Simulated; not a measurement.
# C₉H₂₀: one molecule under many settings, part 2 of 2

Gaussian basis; the settings change from run to run. The steps go on from the part before.

## 6. r2SCAN50/aug-cc-pVDZ

Set apart from the defaults: atoms shaken by 0.15 Å, the search for lower states set to off.

File in.yaml:

```yaml
crystal:
  periodic: [false, false, false]
  atoms:
    - {symbol: C, position_ang: [-1.127308, -1.160633, -1.827290]}
    - {symbol: C, position_ang: [-2.060084, -0.000484, -0.548426]}
    - {symbol: C, position_ang: [-3.056540, -0.916134, -0.267619]}
    - {symbol: C, position_ang: [-1.178787, -0.400707, 0.524616]}
    - {symbol: C, position_ang: [0.319743, 0.869818, 0.282323]}
    - {symbol: C, position_ang: [0.509306, 1.974808, 1.476794]}
    - {symbol: C, position_ang: [1.221780, -0.111051, 0.020400]}
    - {symbol: C, position_ang: [2.465925, 0.832445, -0.719433]}
    - {symbol: C, position_ang: [2.171695, -0.716637, 1.228271]}
    - {symbol: H, position_ang: [-0.168280, -0.398793, -2.093553]}
    - {symbol: H, position_ang: [-0.928262, -1.879413, -1.886534]}
    - {symbol: H, position_ang: [-2.212752, -0.943688, -2.744232]}
    - {symbol: H, position_ang: [-2.184114, 1.184549, -0.902660]}
    - {symbol: H, position_ang: [-2.771526, -2.146540, 0.069632]}
    - {symbol: H, position_ang: [-3.605902, -0.562606, 0.406569]}
    - {symbol: H, position_ang: [-3.953654, -1.236793, -0.872675]}
    - {symbol: H, position_ang: [-0.751821, -0.778665, 0.857421]}
    - {symbol: H, position_ang: [-1.206720, 0.086143, 1.156567]}
    - {symbol: H, position_ang: [-0.060075, 1.456133, -0.769580]}
    - {symbol: H, position_ang: [1.413312, 2.497997, 1.164586]}
    - {symbol: H, position_ang: [0.667684, 1.462749, 2.075873]}
    - {symbol: H, position_ang: [-0.401321, 2.542244, 1.495057]}
    - {symbol: H, position_ang: [1.306122, -0.969920, -0.463053]}
    - {symbol: H, position_ang: [3.048865, 1.382044, -0.210184]}
    - {symbol: H, position_ang: [2.198105, 1.205892, -1.585498]}
    - {symbol: H, position_ang: [3.695586, 0.102463, -0.977965]}
    - {symbol: H, position_ang: [2.413750, -0.026571, 1.766355]}
    - {symbol: H, position_ang: [3.082489, -1.256458, 1.187132]}
    - {symbol: H, position_ang: [1.686877, -1.262148, 2.060263]}
basis:
  gaussian: {orbitals: aug-cc-pVDZ}
hamiltonian: {xc: {name: r2SCAN50}}
scf: {lower_state_search: off}
output: {forces: true}
```

Command:

```sh
$ dft run in.yaml --threads 4 --pin off --events-out ev --progress --plain --max-ram 66560MiB --backend cuda --devices 0, --max-vram 37GiB
```

The log of the run (excerpt; [...] marks lines left out):

```text
Functional definition: r2SCAN50
  name "r2SCAN50"
  cite "Bursch, Neugebauer, Ehlert & Grimme, J. Chem. Phys. 156, 134105 (2022) doi:10.1063/5.0086040"
  cite "Furness, Kaplan, Ning, Perdew & Sun, J. Phys. Chem. Lett. 11, 8208 (2020) doi:10.1021/acs.jpclett.0c02405"
  cite "Furness, Kaplan, Ning, Perdew & Sun, J. Phys. Chem. Lett. 11, 9248 (2020) doi:10.1021/acs.jpclett.0c03077"
  parent r2scan
[...]
Atom 26 at     2.413750    -0.026571     1.766355 Å, force     3.225590     9.225440     6.048571 eV/Å
Atom 27 at     3.082489    -1.256458     1.187132 Å, force     0.749234    -0.759053    -1.938110 eV/Å
Atom 28 at     1.686877    -1.262148     2.060263 Å, force    -0.941628    -0.490478    -0.882479 eV/Å
Dipole moment:    -0.131306     0.238424     0.414922 e Å
Checks for a lower state left out: stability, starts, cluster_reference, orbital_swaps, neighbouring_geometries, increment
```

It took 5.5 s on 1 × H100 (card shared with other runs) with 4 threads of AMD EPYC 7R13, shared host.

Largest force 63.274 eV/Å, dipole 2.38 D.

## 7. HF/ANO-RCC-VTZP

Options: atoms shaken by 0.03 Å.

File in.yaml:

```yaml
crystal:
  periodic: [false, false, false]
  atoms:
    - {symbol: C, position_ang: [-1.317666, -0.894691, -1.851804]}
    - {symbol: C, position_ang: [-1.946583, -0.244483, -0.619427]}
    - {symbol: C, position_ang: [-3.172010, -0.971984, -0.179751]}
    - {symbol: C, position_ang: [-0.955944, -0.106065, 0.541027]}
    - {symbol: C, position_ang: [0.324291, 0.716409, 0.262873]}
    - {symbol: C, position_ang: [0.508400, 1.808464, 1.344898]}
    - {symbol: C, position_ang: [1.555922, -0.097669, -0.058693]}
    - {symbol: C, position_ang: [2.577821, 0.710799, -0.713457]}
    - {symbol: C, position_ang: [2.098320, -0.701983, 1.262975]}
    - {symbol: H, position_ang: [-0.431723, -0.424987, -2.174729]}
    - {symbol: H, position_ang: [-0.942137, -1.939793, -1.599084]}
    - {symbol: H, position_ang: [-1.963910, -0.994699, -2.718567]}
    - {symbol: H, position_ang: [-2.172313, 0.722165, -0.954535]}
    - {symbol: H, position_ang: [-2.910948, -2.034963, 0.058238]}
    - {symbol: H, position_ang: [-3.671933, -0.492061, 0.636885]}
    - {symbol: H, position_ang: [-3.907834, -1.050262, -1.097928]}
    - {symbol: H, position_ang: [-0.665766, -1.054513, 0.811358]}
    - {symbol: H, position_ang: [-1.496332, 0.338263, 1.389236]}
    - {symbol: H, position_ang: [0.129125, 1.382821, -0.653710]}
    - {symbol: H, position_ang: [1.331383, 2.374654, 1.169381]}
    - {symbol: H, position_ang: [0.616149, 1.298483, 2.313808]}
    - {symbol: H, position_ang: [-0.421386, 2.481006, 1.444813]}
    - {symbol: H, position_ang: [1.227822, -0.887347, -0.679549]}
    - {symbol: H, position_ang: [2.996352, 1.541820, -0.107162]}
    - {symbol: H, position_ang: [2.201375, 1.151347, -1.658916]}
    - {symbol: H, position_ang: [3.493929, 0.071443, -0.955761]}
    - {symbol: H, position_ang: [2.543199, 0.060322, 1.813323]}
    - {symbol: H, position_ang: [2.977083, -1.474724, 0.964940]}
    - {symbol: H, position_ang: [1.352637, -1.245968, 1.835152]}
basis:
  gaussian: {orbitals: ANO-RCC-VTZP}
hamiltonian: {xc: {name: HF}}
output: {forces: true}
```

Launched as before.

The log of the run (excerpt; [...] marks lines left out):

```text
Functional definition: HF
  name "HF"
  cite "Fock, Z. Phys. 61, 126 (1930) doi:10.1007/BF01340294"
  parent pbe
[...]
3879 factors; their error is unknown
[...]
mean field -9597.12294715 eV, -352.6877631441 hartree, gradient 1.2e-5 eV, S^2 0.000000; 0 other end points of the search recorded, 0 dependent functions left out
[...]
reference -9597.12294715 eV, -352.6877631441 hartree; 37, 37 occupied and 513, 513 virtual orbitals, 3879 factors
[...]
Atom 25 at     3.493929     0.071443    -0.955761 Å, force    -1.384392     0.940656     0.114918 eV/Å
Atom 26 at     2.543199     0.060322     1.813323 Å, force     0.617522     0.948248     1.192758 eV/Å
Atom 27 at     2.977083    -1.474724     0.964940 Å, force    -2.183079     1.798071     0.992694 eV/Å
Atom 28 at     1.352637    -1.245968     1.835152 Å, force     0.212317     0.188318    -0.063331 eV/Å
Dipole moment:     0.003029     0.045679    -0.011467 e Å
```

Wall time 13 s (1 × H100 (card shared with other runs) with 4 threads of AMD EPYC 7R13, shared host); peak host memory 2.1 GiB.

Largest force 4.481 eV/Å, dipole 0.23 D.

## 8. CAM-B3LYP/6-31G

This run has atoms shaken by 0.15 Å, D3(BJ) dispersion.

File in.yaml:

```yaml
crystal:
  periodic: [false, false, false]
  atoms:
    - {symbol: C, position_ang: [-1.529884, -0.816120, -2.124842]}
    - {symbol: C, position_ang: [-1.954602, -0.252492, -0.532798]}
    - {symbol: C, position_ang: [-3.176237, -0.810346, -0.174059]}
    - {symbol: C, position_ang: [-0.788862, -0.123234, 0.375002]}
    - {symbol: C, position_ang: [0.422916, 0.774328, 0.465095]}
    - {symbol: C, position_ang: [0.305686, 1.775242, 1.277437]}
    - {symbol: C, position_ang: [1.804817, -0.019793, 0.009918]}
    - {symbol: C, position_ang: [2.798639, 0.899952, -0.995715]}
    - {symbol: C, position_ang: [2.139808, -0.562768, 1.130793]}
    - {symbol: H, position_ang: [-0.483627, -0.719146, -2.381035]}
    - {symbol: H, position_ang: [-0.761290, -2.111037, -1.865042]}
    - {symbol: H, position_ang: [-1.706228, -1.100211, -2.459587]}
    - {symbol: H, position_ang: [-2.533706, 0.777935, -1.002318]}
    - {symbol: H, position_ang: [-3.110877, -2.171509, 0.230335]}
    - {symbol: H, position_ang: [-3.550581, -0.634018, 0.702054]}
    - {symbol: H, position_ang: [-3.746573, -0.791220, -0.892767]}
    - {symbol: H, position_ang: [-0.489786, -1.041459, 0.727861]}
    - {symbol: H, position_ang: [-1.410772, 0.209579, 1.314402]}
    - {symbol: H, position_ang: [0.020336, 1.254768, -0.780970]}
    - {symbol: H, position_ang: [1.205379, 2.372216, 1.257464]}
    - {symbol: H, position_ang: [0.556200, 0.920900, 2.282648]}
    - {symbol: H, position_ang: [-0.384778, 2.467509, 1.342398]}
    - {symbol: H, position_ang: [1.211852, -0.829227, -0.711054]}
    - {symbol: H, position_ang: [3.174922, 1.610525, 0.075011]}
    - {symbol: H, position_ang: [2.274630, 1.145128, -1.558205]}
    - {symbol: H, position_ang: [3.543836, 0.253028, -0.945222]}
    - {symbol: H, position_ang: [2.569513, 0.103106, 1.832660]}
    - {symbol: H, position_ang: [2.745695, -1.455523, 1.014304]}
    - {symbol: H, position_ang: [1.676931, -1.308317, 1.955263]}
basis:
  gaussian: {orbitals: 6-31G}
hamiltonian: {xc: {name: CAM-B3LYP}, dispersion: d3bj}
output: {forces: true}
```

Command:

```sh
$ dft run in.yaml --threads 4 --pin off --events-out ev --progress --plain --max-ram 66560MiB --backend cpu
```

The log of the run (excerpt; [...] marks lines left out):

```text
Functional definition: CAM-B3LYP
  name "CAM-B3LYP"
  cite "Yanai, Tew & Handy, Chem. Phys. Lett. 393, 51 (2004) doi:10.1016/j.cplett.2004.06.011"
  cite "Iikura, Tsuneda, Yanai & Hirao, J. Chem. Phys. 115, 3540 (2001) doi:10.1063/1.1383587"
  cite "Becke, Phys. Rev. A 38, 3098 (1988) doi:10.1103/PhysRevA.38.3098"
  cite "Lee, Yang & Parr, Phys. Rev. B 37, 785 (1988) doi:10.1103/PhysRevB.37.785"
[...]
Atom 25 at     3.543836     0.253028    -0.945222 Å, force     3.956633    -2.607013    -1.885577 eV/Å
Atom 26 at     2.569513     0.103106     1.832660 Å, force     1.288109     0.886753     0.747688 eV/Å
Atom 27 at     2.745695    -1.455523     1.014304 Å, force     2.309514     0.235806    -0.613640 eV/Å
Atom 28 at     1.676931    -1.308317     1.955263 Å, force    -2.027550     2.140842    -1.903505 eV/Å
Dipole moment:     0.149013     0.092978     0.210117 e Å
```

Wall time 3.8 s (4 threads of AMD EPYC 7R13, shared host).

Largest force 201.210 eV/Å, dipole 1.32 D.

## 9. B97M-V/pcseg-2

Set apart from the defaults: atoms shaken by 0.15 Å, density fitting with def2-universal-jkfit, relativity set to scalar, high accuracy.

File in.yaml:

```yaml
crystal:
  periodic: [false, false, false]
  atoms:
    - {symbol: C, position_ang: [-1.241193, -0.946504, -1.837371]}
    - {symbol: C, position_ang: [-1.806631, -0.290210, -0.575392]}
    - {symbol: C, position_ang: [-3.248269, -1.019571, -0.110291]}
    - {symbol: C, position_ang: [-0.678442, 0.124335, 0.488113]}
    - {symbol: C, position_ang: [0.398121, 0.514475, 0.239024]}
    - {symbol: C, position_ang: [0.357086, 1.902533, 1.228260]}
    - {symbol: C, position_ang: [1.246313, -0.276638, -0.022023]}
    - {symbol: C, position_ang: [2.407210, 0.479348, -0.580727]}
    - {symbol: C, position_ang: [1.978482, -0.711091, 1.616144]}
    - {symbol: H, position_ang: [-0.377487, -0.041340, -2.028075]}
    - {symbol: H, position_ang: [-0.977746, -1.813680, -1.505323]}
    - {symbol: H, position_ang: [-1.917113, -0.985336, -2.814734]}
    - {symbol: H, position_ang: [-2.203919, 0.752238, -0.956662]}
    - {symbol: H, position_ang: [-2.859881, -2.174142, -0.038439]}
    - {symbol: H, position_ang: [-3.638855, -0.446710, 0.741695]}
    - {symbol: H, position_ang: [-3.917787, -0.959495, -1.067281]}
    - {symbol: H, position_ang: [-0.480834, -1.234991, 0.829384]}
    - {symbol: H, position_ang: [-1.594190, 0.309684, 1.452192]}
    - {symbol: H, position_ang: [0.063104, 1.410503, -0.558683]}
    - {symbol: H, position_ang: [1.157314, 2.372525, 0.967421]}
    - {symbol: H, position_ang: [0.664662, 1.430940, 2.343332]}
    - {symbol: H, position_ang: [-0.526384, 2.571545, 1.353457]}
    - {symbol: H, position_ang: [1.006228, -0.856918, -0.809500]}
    - {symbol: H, position_ang: [2.817359, 1.924734, -0.209391]}
    - {symbol: H, position_ang: [2.198732, 1.223738, -1.652294]}
    - {symbol: H, position_ang: [3.451499, 0.138889, -1.100026]}
    - {symbol: H, position_ang: [2.535978, -0.248717, 1.908725]}
    - {symbol: H, position_ang: [2.980672, -1.499624, 0.958261]}
    - {symbol: H, position_ang: [1.397658, -1.358979, 2.013638]}
basis:
  gaussian: {orbitals: pcseg-2, fitting: {mean_field: def2-universal-jkfit}}
hamiltonian: {xc: {name: B97M-V}, pseudopotentials: {relativity: scalar}}
accuracy: high
output: {forces: true}
```

Command:

```sh
$ dft run in.yaml --threads 4 --pin off --events-out ev --progress --plain --max-ram 66560MiB --backend cuda --devices 0, --max-vram 37GiB
```

The log of the run (excerpt; [...] marks lines left out):

```text
Functional definition: B97M-V
  name "B97M-V"
  cite "Mardirossian & Head-Gordon, J. Chem. Phys. 142, 074111 (2015) doi:10.1063/1.4907719"
  cite "Becke, J. Chem. Phys. 107, 8554 (1997) doi:10.1063/1.475007"
  cite "Vydrov & Van Voorhis, J. Chem. Phys. 133, 244103 (2010) doi:10.1063/1.3521275"
  # Of w^i u^j: cxij and so on, Table III.
[...]
  gx(w, u) = cx00 + cx01*u + cx02*u^2 + (cx10 + cx11*u)*w
[...]
Atom 25 at     3.451499     0.138889    -1.100026 Å, force    -2.608454    -0.144698     2.307364 eV/Å
Atom 26 at     2.535978    -0.248717     1.908725 Å, force    18.098426    17.424942    10.531363 eV/Å
Atom 27 at     2.980672    -1.499624     0.958261 Å, force    -2.871759     1.548574     2.107900 eV/Å
Atom 28 at     1.397658    -1.358979     2.013638 Å, force    -3.478196    -3.585198     3.194352 eV/Å
Dipole moment:     0.014608     0.132296    -0.048605 e Å
```

Wall time 15 s (1 × H100 (card shared with other runs) with 4 threads of AMD EPYC 7R13, shared host).

Largest force 30.886 eV/Å, dipole 0.68 D.

## 10. B3LYP5/pcseg-2

This run has atoms shaken by 0.08 Å, the search for lower states set to full.

File in.yaml:

```yaml
crystal:
  periodic: [false, false, false]
  atoms:
    - {symbol: C, position_ang: [-1.348278, -0.817281, -1.843063]}
    - {symbol: C, position_ang: [-1.962818, -0.116681, -0.527375]}
    - {symbol: C, position_ang: [-3.002516, -1.137525, -0.149418]}
    - {symbol: C, position_ang: [-0.924679, -0.165942, 0.626123]}
    - {symbol: C, position_ang: [0.353565, 0.775738, 0.293819]}
    - {symbol: C, position_ang: [0.534209, 1.694359, 1.394866]}
    - {symbol: C, position_ang: [1.531908, -0.088595, -0.054737]}
    - {symbol: C, position_ang: [2.650017, 0.762834, -0.703907]}
    - {symbol: C, position_ang: [2.019142, -0.603410, 1.426053]}
    - {symbol: H, position_ang: [-0.275556, -0.416905, -2.390389]}
    - {symbol: H, position_ang: [-0.893201, -1.728550, -1.640876]}
    - {symbol: H, position_ang: [-2.031238, -1.041524, -2.631063]}
    - {symbol: H, position_ang: [-2.213214, 0.790511, -0.932028]}
    - {symbol: H, position_ang: [-2.962837, -2.112183, 0.236343]}
    - {symbol: H, position_ang: [-3.587955, -0.678144, 0.778367]}
    - {symbol: H, position_ang: [-3.915025, -1.246698, -1.066447]}
    - {symbol: H, position_ang: [-0.610957, -1.037428, 0.864434]}
    - {symbol: H, position_ang: [-1.413858, 0.440985, 1.302529]}
    - {symbol: H, position_ang: [0.038183, 1.386199, -0.697233]}
    - {symbol: H, position_ang: [1.445928, 2.442111, 1.300853]}
    - {symbol: H, position_ang: [0.356314, 1.266682, 2.330493]}
    - {symbol: H, position_ang: [-0.193318, 2.389064, 1.474755]}
    - {symbol: H, position_ang: [1.138835, -0.823108, -0.666202]}
    - {symbol: H, position_ang: [2.865137, 1.595912, -0.173565]}
    - {symbol: H, position_ang: [2.128606, 1.182861, -1.547072]}
    - {symbol: H, position_ang: [3.503869, 0.112904, -0.902964]}
    - {symbol: H, position_ang: [2.568151, -0.046050, 1.931836]}
    - {symbol: H, position_ang: [2.924022, -1.488873, 0.997046]}
    - {symbol: H, position_ang: [1.432012, -1.236478, 1.815778]}
basis:
  gaussian: {orbitals: pcseg-2}
hamiltonian: {xc: {name: B3LYP5}}
scf: {lower_state_search: full}
output: {forces: true}
```

The command is unchanged.

The log of the run (excerpt; [...] marks lines left out):

```text
Functional definition: B3LYP5
  name "B3LYP5"
  cite "Stephens, Devlin, Chabalowski & Frisch, J. Phys. Chem. 98, 11623 (1994) doi:10.1021/j100096a001"
  cite "Becke, Phys. Rev. A 38, 3098 (1988) doi:10.1103/PhysRevA.38.3098"
  cite "Lee, Yang & Parr, Phys. Rev. B 37, 785 (1988) doi:10.1103/PhysRevB.37.785"
  cite "Vosko, Wilk & Nusair, Can. J. Phys. 58, 1200 (1980) doi:10.1139/p80-159"
[...]
2480 factors; their error is unknown
[...]
Atom 25 at     3.503869     0.112904    -0.902964 Å, force     0.083383     0.528882    -0.383637 eV/Å
Atom 26 at     2.568151    -0.046050     1.931836 Å, force     4.095124     5.361239     4.556708 eV/Å
Atom 27 at     2.924022    -1.488873     0.997046 Å, force    -2.082073     2.210720     1.390838 eV/Å
Atom 28 at     1.432012    -1.236478     1.815778 Å, force    -4.702042    -3.962018     3.484998 eV/Å
Dipole moment:    -0.085396     0.031673     0.096056 e Å
```

Wall time 7.5 s (1 × H100 (card shared with other runs) with 4 threads of AMD EPYC 7R13, shared host).

Largest force 13.027 eV/Å, dipole 0.64 D.

## 11. All runs side by side

| level | charge | multiplicity | geometry | functions | energy (eV) | time |
| --- | --- | --- | --- | --- | --- | --- |
| r2SCAN/aug-cc-pVDZ | 0 | 1 | relaxed | 387 | -9655.042 | 7.5 s |
| wPBEh/def2-mTZVPP | 0 | 3 | scaled | 271 | -9639.174 | 27 s |
| SPW92/pcseg-2 | 0 | 1 | shaken, point charge | 550 | -9566.111 | 7 s |
| wB97X/aug-pcseg-2 | 0 | 1 | relaxed | 874 | -9661.649 | 17 s |
| r2SCAN50/aug-cc-pVDZ | 0 | 1 | shaken | 387 | -9618.196 | 5.5 s |
| HF/ANO-RCC-VTZP | 0 | 1 | shaken | 550 | -9597.123 | 13 s |
| CAM-B3LYP/6-31G | 0 | 1 | shaken | 121 | -9602.074 | 3.8 s |
| B97M-V/pcseg-2 | 0 | 1 | shaken | 550 | -9644.882 | 15 s |
| B3LYP5/pcseg-2 | 0 | 1 | shaken | 550 | -9650.571 | 7.5 s |

## 12. Results

What follows sums up all 2 parts.

| quantity | value |
| --- | --- |
| runs | 9 |
| quickest | CAM-B3LYP/6-31G, 3.8 s |
| slowest | wPBEh/def2-mTZVPP, 27 s |
| spread of total energies, same state and geometry | 6.6 eV |
| dipole, same state and geometry | 0.16 to 0.16 D |

What this shows: Run time spans a factor of 7, from CAM-B3LYP/6-31G to wPBEh/def2-mTZVPP. The jobs differ in tasks and options as well as level. At the PBE0-D4/def2-TZVP geometry and in the same state, runs without warnings or point charges leave forces up to 0.23 eV/Å (r2SCAN/aug-cc-pVDZ), against 201.2 eV/Å where the atoms were moved.
